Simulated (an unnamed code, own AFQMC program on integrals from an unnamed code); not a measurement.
# C₂HClFSi (doublet): quantum Monte Carlo beside coupled cluster as a fragment species, def2-SVP, part 2 of 2

unnamed code, Gaussian basis, and an in-house AFQMC program on its integrals; all values are calculated; def2-SVP, frozen cores. The steps go on from the part before.

**7. wB97M-V (unrestricted)**

in.yaml

```yaml
crystal:
  periodic: [false, false, false]
  atoms:
    - {symbol: C, position_ang: [1.609239, -0.443479, 1.204559]}
    - {symbol: C, position_ang: [0.601784, -0.251874, 0.546554]}
    - {symbol: Si, position_ang: [-0.763652, 0.114360, -0.594238]}
    - {symbol: F, position_ang: [-1.517181, -1.269613, -0.971543]}
    - {symbol: Cl, position_ang: [-2.126568, 1.363100, 0.306392]}
    - {symbol: H, position_ang: [2.491677, -0.619494, 1.795576]}
basis:
  gaussian: {orbitals: def2-SVP}
magnetization: {spin_polarized: true, initial_magnetization: 1}
hamiltonian: {xc: {name: wB97M-V}}
output: {orbitals: {seedname: orbitals}}
```

The run is started by

```console
> dft run in.yaml --threads 1 --pin off --events-out ev --progress --plain --max-ram 5632MiB --backend cpu
```

What it wrote:

```text
Functional definition: wB97M-V
  name "wB97M-V"
  cite "Mardirossian & Head-Gordon, J. Chem. Phys. 144, 214110 (2016) doi:10.1063/1.4952647"
  cite "Becke, J. Chem. Phys. 107, 8554 (1997) doi:10.1063/1.475007"
  cite "Vydrov & Van Voorhis, J. Chem. Phys. 133, 244103 (2010) doi:10.1063/1.3521275"
  # Of w^i u^j: cxij and so on, Table III.
  parameter omega = 0.3/bohr
  parameter cx = 0.15
  parameter cx01 = 1.007
  parameter cx10 = 0.259
  parameter css00 = 0.443
  parameter css04 = -1.437
  parameter css10 = -4.535
  parameter css20 = -3.390
  parameter css43 = 4.278
  parameter cos00 = 1.000
  parameter cos10 = 1.358
  parameter cos20 = 2.924
  parameter cos21 = -8.812
  parameter cos60 = -1.390
  parameter cos61 = 9.142
  parameter b = 6.0
  parameter c = 0.01
  gx(w, u) = 1 - cx + cx01*u + cx10*w
  gss(w, u) = css00 + css04*u^4 + css10*w + css20*w^2 + css43*w^4*u^3
  gos(w, u) = cos00 + cos10*w + (cos20 + cos21*u)*w^2 + (cos60 + cos61*u)*w^6
  exchange = spin_sum(e_x_unif_sr(omega)*gx(b97_w, b97_u_x)) + cx*exact_x_sr(omega) + exact_x_lr(omega)
  correlation = spin_sum(e_c_pw_mod_same_spin*gss(b97_w, b97_u_same))
      + integral(e_c_pw_mod_opposite_spin*gos(b97_w_opposite, b97_u_opposite)) + vv10(b, c)
795 factors; integrals over basis functions are off by at most 1.2e-3 eV
205 factors; integrals over basis functions are off by at most 1.2e-5 eV
mean field evaluation 1: about -25190.7248 eV, gradient 2.8e1 eV
mean field evaluation 2: about -25191.9165 eV, gradient 2.6e1 eV
mean field evaluation 4: about -25194.4368 eV, gradient 1.3e0 eV
mean field evaluation 8: about -25194.5138 eV, gradient 6.2e-2 eV
mean field evaluation 16: about -25194.5139 eV, gradient 9.9e-4 eV
mean field -25194.51386720 eV, -925.8813071649 hartree, gradient 6.2e-5 eV, S^2 0.751970; 0 other end points of the search recorded, 0 dependent functions left out
reference -25194.51390091 eV, -925.8813084035 hartree; 27, 26 occupied and 56, 57 virtual orbitals, 795 factors
Total energy: -25194.51390091 eV, -925.8813084035 hartree
```

Run time: 13 s. Hardware: 1 thread of AMD EPYC 7R13 (Zen 3), shared host; peak memory 1.9 GiB.

From the report: ⟨S²⟩ of the determinant 0.752 (pure doublet: 0.75).

**8. B2PLYP (unrestricted)**

in.yaml: that of step 7 with these lines changed.

```diff
@@ -12,3 +12,3 @@
 magnetization: {spin_polarized: true, initial_magnetization: 1}
-hamiltonian: {xc: {name: wB97M-V}}
-output: {orbitals: {seedname: orbitals}}
+hamiltonian: {xc: {name: B2PLYP}}
+correlation: {electrons: outside_noble_gas}
```

Launched as before.

What it wrote:

```text
Functional definition: B2PLYP
  name "B2PLYP"
  cite "Grimme, J. Chem. Phys. 124, 034108 (2006) doi:10.1063/1.2148954"
  cite "Becke, Phys. Rev. A 38, 3098 (1988) doi:10.1103/PhysRevA.38.3098"
  cite "Lee, Yang & Parr, Phys. Rev. B 37, 785 (1988) doi:10.1103/PhysRevB.37.785"
  parameter a = 0.53
  parameter c = 0.27
  exchange = (1 - a)*b88_x + a*exact_x
  correlation = (1 - c)*lyp_c + c*(mp2_os + mp2_ss)
795 factors; integrals over basis functions are off by at most 1.2e-3 eV
mean field evaluation 1: about -25175.6624 eV, gradient 2.8e1 eV
mean field evaluation 2: about -25175.6667 eV, gradient 2.8e1 eV
mean field evaluation 4: about -25179.5887 eV, gradient 3.6e0 eV
mean field evaluation 8: about -25179.6649 eV, gradient 1.9e-1 eV
mean field evaluation 16: about -25179.6655 eV, gradient 2.4e-3 eV
mean field -25179.66551266 eV, -925.3356402001 hartree, gradient 4.5e-6 eV, S^2 0.755132; 0 other end points of the search recorded, 0 dependent functions left out
13 core orbitals not correlated: weight in the atoms' cores, before any rotation towards them, 1.000 or more for the frozen orbitals, at most 0.000 for the correlated occupied ones
reference -25179.66565313 eV, -925.3356453623 hartree; 14, 13 occupied and 56, 57 virtual orbitals, 795 factors
second order -21.38318111 eV of doubles, -0.00000000 eV of singles
Total energy: -25185.43911203 eV, -925.5478160635 hartree
```

Run time: 3.8 s. Hardware: 1 thread of AMD EPYC 7R13 (Zen 3), shared host; peak memory 1.9 GiB.

From the report: ⟨S²⟩ of the determinant 0.755 (pure doublet: 0.75).

**9. Phaseless AFQMC, CISD trial on UHF**

It reads the integrals that the CCSD(T) run on this determinant wrote.

The run is started by

```console
> afqmc ham --method phaseless --trial cisd --walkers 3500 --populations 20 --least-time 60 --time-step 0.005 --steps-per-block 50 --equilibration-blocks 28 --max-blocks 4000 --target-error 0.00031 --factor-cut 1e-05 --start spin_pure --seed 1893 --release-times 0.2,0.4,0.6 --release-step 0.02 --release-every 5 --taylor-order 6
```

What it wrote:

```text
orbitals 70  electrons 14 13  factors 554 of 795
reference energy -923.82831723 Eh
CCSD correlation -0.66181891 Eh in 14 cycles, weight of the determinant in the CISD state 0.7819
energy of the start -924.477741 Eh
 block  time / (1/Eh)  mean weight  energy / Eh
     1     0.250  0.9994  -924.463170
     2     0.500  1.0002  -924.477166
     3     0.750  0.9997  -924.490082
     4     1.000  0.9999  -924.498466
     5     1.250  1.0007  -924.502299
     6     1.500  0.9998  -924.508305
     7     1.750  0.9999  -924.510047
     8     2.000  1.0002  -924.510649
     9     2.250  0.9996  -924.512708
    10     2.500  0.9998  -924.514035
    13     3.250  0.9995  -924.509754
    16     4.000  1.0005  -924.517440
    19     4.750  1.0003  -924.513241
    22     5.500  1.0004  -924.511611
    25     6.250  1.0004  -924.517363
    28     7.000  0.9991  -924.512878
    31     7.750  0.9996  -924.511867
    34     8.500  0.9995  -924.513298
    37     9.250  1.0002  -924.513524
    40    10.000  0.9994  -924.514315
    43    10.750  0.9999  -924.513764
    46    11.500  1.0002  -924.513994
    49    12.250  0.9999  -924.513890
    52    13.000  1.0001  -924.517230
    55    13.750  0.9999  -924.511120
    58    14.500  1.0005  -924.516723
    61    15.250  0.9993  -924.509341
    64    16.000  0.9995  -924.512590
    67    16.750  0.9996  -924.512365
    70    17.500  1.0001  -924.516785
    73    18.250  1.0005  -924.512297
    76    19.000  1.0004  -924.513889
    79    19.750  0.9997  -924.513477
    82    20.500  0.9999  -924.511543
    85    21.250  1.0004  -924.512333
    88    22.000  1.0005  -924.511397
    91    22.750  0.9999  -924.514507
    94    23.500  0.9995  -924.512970
    97    24.250  0.9998  -924.517321
   100    25.000  1.0001  -924.513897
   103    25.750  0.9998  -924.513405
   106    26.500  0.9999  -924.520202
   109    27.250  1.0006  -924.514131
   112    28.000  0.9999  -924.512087
   115    28.750  0.9996  -924.514611
   118    29.500  1.0001  -924.512067
   121    30.250  0.9997  -924.510182
   124    31.000  0.9997  -924.511165
   127    31.750  1.0000  -924.514462
error from the spread of 20 populations
released: time / (1/Eh)  energy / Eh  error  mean overlap
  0.20  -924.513481  0.000368  0.9986
  0.40  -924.513286  0.000347  0.9993
  0.60  -924.514274  0.000372  0.9942
energy -924.513597 +/- 0.000306 Eh
```

Energy -25157.2966 ± 0.0083 eV. Caveats: constraint bias not in the error.

**10. Phaseless AFQMC, single-determinant trial on UHF**

It reads the integrals that the CCSD(T) run on this determinant wrote.

The run is started by

```console
> afqmc ham --method phaseless --trial hf --walkers 3500 --populations 20 --least-time 40 --time-step 0.005 --steps-per-block 20 --equilibration-blocks 112 --max-blocks 4000 --target-error 0.00155 --factor-cut 1e-05 --start spin_pure --seed 9192 --taylor-order 6
```

What it wrote:

```text
orbitals 70  electrons 14 13  factors 554 of 795
reference energy -923.82831723 Eh
CCSD correlation -0.66181891 Eh in 14 cycles, weight of the determinant in the CISD state 0.7819
energy of the start -923.830280 Eh
 block  time / (1/Eh)  mean weight  energy / Eh
     1     0.100  1.0037  -924.023183
     2     0.200  1.0052  -924.149172
     3     0.300  1.0053  -924.232123
     4     0.400  1.0043  -924.297096
     5     0.500  1.0045  -924.342614
     6     0.600  1.0029  -924.377779
     7     0.700  1.0028  -924.401614
     8     0.800  1.0023  -924.418726
     9     0.900  1.0019  -924.439708
    10     1.000  1.0010  -924.451646
    17     1.700  1.0000  -924.499721
    25     2.500  1.0000  -924.498218
    33     3.300  1.0006  -924.511966
    41     4.100  0.9994  -924.491789
    49     4.900  0.9999  -924.517541
    57     5.700  1.0000  -924.511210
    65     6.500  0.9997  -924.503751
    73     7.300  0.9998  -924.508353
    81     8.100  1.0004  -924.498100
    89     8.900  0.9999  -924.510737
    97     9.700  1.0002  -924.520888
   105    10.500  0.9998  -924.519416
   113    11.300  1.0001  -924.520899
   121    12.100  1.0004  -924.520553
   129    12.900  1.0001  -924.527245
   137    13.700  1.0004  -924.518809
   145    14.500  1.0005  -924.511160
   153    15.300  1.0002  -924.524722
   161    16.100  1.0004  -924.521564
   169    16.900  0.9996  -924.510541
   177    17.700  1.0002  -924.515703
   185    18.500  0.9998  -924.514342
   193    19.300  0.9997  -924.515398
   201    20.100  0.9998  -924.528245
   209    20.900  1.0003  -924.521995
   217    21.700  1.0004  -924.520414
   225    22.500  1.0001  -924.516906
   233    23.300  0.9998  -924.503186
   241    24.100  1.0005  -924.517305
   249    24.900  1.0004  -924.520192
   257    25.700  1.0004  -924.522600
   265    26.500  1.0002  -924.538458
   273    27.300  0.9988  -924.513623
   281    28.100  0.9994  -924.526234
   289    28.900  1.0001  -924.510029
   297    29.700  0.9990  -924.527611
   305    30.500  0.9997  -924.517835
   313    31.300  0.9995  -924.530574
   321    32.100  1.0001  -924.504068
   329    32.900  1.0002  -924.509158
   337    33.700  0.9996  -924.498651
error from the spread of 20 populations
energy -924.518122 +/- 0.001549 Eh
```

Energy -25157.4197 ± 0.0422 eV. Caveats: constraint bias not in the error.

**11. All levels side by side**

On the UHF determinant, counted from CCSD(T) (a yardstick, not exact):

```
                                                              level  energy (eV)  from CCSD(T) (meV)  statistical error (meV)
                                                                 HF  -25138.6492            +18570.8                                  
                                                                MP2  -25155.7819             +1438.1                                  
                                                               CCSD  -25156.6582              +561.8                                  
                                                            CCSD(T)  -25157.2199                 0.0                                  
              Phaseless AFQMC, CISD trial, step 0.005, 3500 walkers  -25157.2966               -76.6                      8.3
Phaseless AFQMC, single-determinant trial, step 0.005, 3500 walkers  -25157.4197              -199.8                     42.2
```

The functionals' totals stand on their own zeros and serve differences with other points: PBE -25182.581 eV; r2SCAN -25193.181 eV; PBE0 -25184.398 eV; B3LYP -25197.809 eV; wB97M-V -25194.514 eV; B2PLYP -25185.439 eV.

**12. What came out**

The summary covers parts 1 to 2.

| quantity | value |
| --- | --- |
| Phaseless AFQMC, CISD trial on UHF from CCSD(T) | -76.6 ± 8.3 meV |
| Phaseless AFQMC, single-determinant trial on UHF from CCSD(T) | -199.8 ± 42.2 meV |

On UHF the phaseless walk with the CISD trial lies -76.6 meV from CCSD(T), 9 times its error bar. Error bars are statistical and leave out the constraint, the time step and what remains of the start.
